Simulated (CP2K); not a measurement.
TePb2S, 4 atoms in the cell. Symmetry: R-3m, No. 166, trigonal system. Conventional cell: a = 4.444 Å, b = 4.444 Å, c = 21.780 Å, α = 90.00°, β = 90.00°, γ = 120.00°. Around Pb (site symmetry 3m) lie 3 S at 3.04 Å and 3 Te at 3.25 Å. Te (site symmetry -3m) is surrounded by 6 Pb at 3.25 Å. S (site symmetry -3m) is surrounded by 6 Pb at 3.04 Å. The cell comes from a database or a generator and needn't be the stable form of this composition.

- Program: CP2K 2026.2
- Task: band structure
- Functional: SCAN
- Potentials or basis: POTENTIAL_UZH Pb GTH-SCAN-q4, Te GTH-SCAN-q6, S GTH-SCAN-q6; TZVP-MOLOPT-SCAN-GTH basis
- Density cutoff: 9184 eV
- k mesh: 7 × 7 × 7
- Occupations: fermi-dirac, width 0.05 eV
- Spin: no spin polarisation
- SCF solver: diagonalisation with k points
- Quickstep method: GPW
- EPS_DEFAULT: 1.0E-10
- EPS_SCF: 1.0E-6
- MAX_SCF: 100
- SCF_GUESS: ATOMIC
- k points reduced by the point group: yes
- Mesh centred on Gamma: yes
- CHOLESKY: OFF
- EPS_EIGVAL: 1.0E-7
- MIXING METHOD: BROYDEN_MIXING
- MIXING ALPHA: 0.4
- NBUFFER: 8
- NGRIDS: 5
- Basis sets: Pb TZVP-MOLOPT-SCAN-GTH-q4, Te TZVP-MOLOPT-SCAN-GTH-q6, S TZVP-MOLOPT-SCAN-GTH-q6
- Potentials: Pb GTH-SCAN-q4 of POTENTIAL_UZH, Te GTH-SCAN-q6 of POTENTIAL_UZH, S GTH-SCAN-q6 of POTENTIAL_UZH
- ADDED_MOS: [14]
- Points a segment of the path (NPOINTS): 8
- Bands added on the path: 6
- MPI ranks: 3
- REL_CUTOFF (Ry): 60 Ry
- MIXING BETA (1/bohr): 1.5 1/bohr
- CUTOFF of the grids: 675 Ry

Potentials or basis: POTENTIAL_UZH Pb GTH-SCAN-q4, Te GTH-SCAN-q6, S GTH-SCAN-q6; TZVP-MOLOPT-SCAN-GTH basis.

The run is started by

```console
$ OMP_NUM_THREADS=1 mpirun -n 3 cp2k.psmp -i tepb2s_bands.inp -o tepb2s_bands.out
```

Hardware: 3 MPI ranks on Arm Neoverse V1 (shared host).

Problem. Estimate the wall time of this run.

Solution. Wall time 3 min on 3 MPI ranks on Arm Neoverse V1, with other jobs on the host. Counts: scf iterations 55, k points 44, basis 68, bands 24, force evaluations 1.
